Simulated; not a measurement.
# GePHS (singlet): inputs that go wrong

2 inputs are run for GePHS (singlet) as typed; the log has to tell whether the result can be used and what must change.

Computed with an electronic-structure code, Gaussian basis. Level: the settings change from run to run.

## Step 1: What is computed

The geometry is a PBE0/def2-TZVP stationary point (not a proven minimum). No spin-orbit coupling is included. The filled d shell of Ge may be among the frozen orbitals whatever the setting's name suggests; the logs give the count.

4 atoms, charge 0, spin multiplicity 1.

Atoms are counted from 1 here; the program's logs count them from 0.

Bond lengths: P1–Ge2 2.006 Å, Ge2–S3 2.177 Å, S3–H4 1.346 Å. Angles: P1–Ge2–S3 177.1°, Ge2–S3–H4 93.3°.

Geometry (Å):

```xyz
4
charge 0, multiplicity 1
P     0.0000   -0.2972    2.6262
Ge    0.0000   -0.2832    0.6203
S     0.0000   -0.3794   -1.5550
H     0.0000    0.9598   -1.6915
```

## Step 2: Attempt 1

Contents of in.yaml:

```yaml
crystal:
  periodic: [false, false, false]
  atoms:
    - {symbol: P, position_ang: [0.000010, -0.297188, 2.626242]}
    - {symbol: Ge, position_ang: [-0.000029, -0.283159, 0.620283]}
    - {symbol: S, position_ang: [0.000006, -0.379449, -1.555017]}
    - {symbol: H, position_ang: [0.000013, 0.959796, -1.691508]}
basis:
  gaussian: {orbitals: 6-31G}
correlation: {active_space: {ras: {orbitals: [8, 0, 25], electrons: 17, max_holes: 2, max_particles: 2}, fixed_orbitals: true}}
scf: {lower_state_search: full}
```

The run is started by

```bash
$ dft run in.yaml --threads 1 --pin off --events-out ev --progress --plain --max-ram 2393MiB
```

Standard output:

```text
Functional definition: HF
  name "HF"
  cite "Fock, Z. Phys. 61, 126 (1930) doi:10.1007/BF01340294"
  parent pbe
  exchange = exact_x
  correlation = 0
562 factors; integrals over basis functions are off by at most 2.9e-4 eV
mean field evaluation 1: about -76563.3834 eV, gradient 2.1e1 eV
mean field evaluation 2: about -76563.4443 eV, gradient 2.1e1 eV
mean field evaluation 4: about -76565.4494 eV, gradient 2.2e0 eV
mean field evaluation 8: about -76565.4919 eV, gradient 1.8e-1 eV
mean field -76565.49264050 eV, -2813.7299565836 hartree, gradient 1.6e-6 eV, S^2 0.000000; 0 other end points of the search recorded, 0 dependent functions left out
reference -76565.49264050 eV, -2813.7299565836 hartree; 32, 32 occupied and 25, 25 virtual orbitals, 562 factors
Error: 17 electrons in 33 orbitals form no window around the highest filled level of the reference
```

It took 3.3 s on 1 thread of Intel Xeon at 2.50GHz, shared host.

What is wrong: The run stopped with an error. The electron count of the restricted space is wrong. To mend it, count the correlated electrons again.

## Step 3: Attempt 2

Contents of in.yaml:

```yaml
crystal:
  periodic: [false, false, false]
  atoms:
    - {symbol: P, position_ang: [0.000010, -0.297188, 2.626242]}
    - {symbol: Ge, position_ang: [-0.000029, -0.283159, 0.620283]}
    - {symbol: S, position_ang: [0.000006, -0.379449, -1.555017]}
    - {symbol: H, position_ang: [0.000013, 0.959796, -1.691508]}
basis:
  gaussian: {orbitals: cc-pVDZ}
correlation: {method: sc_nevpt2, electrons: valence, active_space: {window: {electrons: 2, orbitals: 2}}}
magnetization: {spin_polarized: true, initial_magnetization: 0}
```

Same command.

Standard output:

```text
Error: invalid value for `correlation.active_space`: it starts from restricted Hartree–Fock orbitals; set hamiltonian.xc: hf without magnetization.spin_polarized
```

Run time: 0.07 s. Hardware: 1 thread of Intel Xeon at 2.50GHz, shared host.

**Diagnosis.** The run was refused. An active space is asked on unrestricted orbitals. To mend it, drop spin_polarized: true.

## Step 4: How the runs ended

```csv
attempt,level,ended,cause,time
1,CISD/6-31G,stopped by an error,the electron count of the restricted space is wrong,3.3 s
2,"NEVPT2(2,2)/cc-pVDZ",refused,an active space is asked on unrestricted orbitals,0.07 s
```

1 stopped by an error, 1 refused.
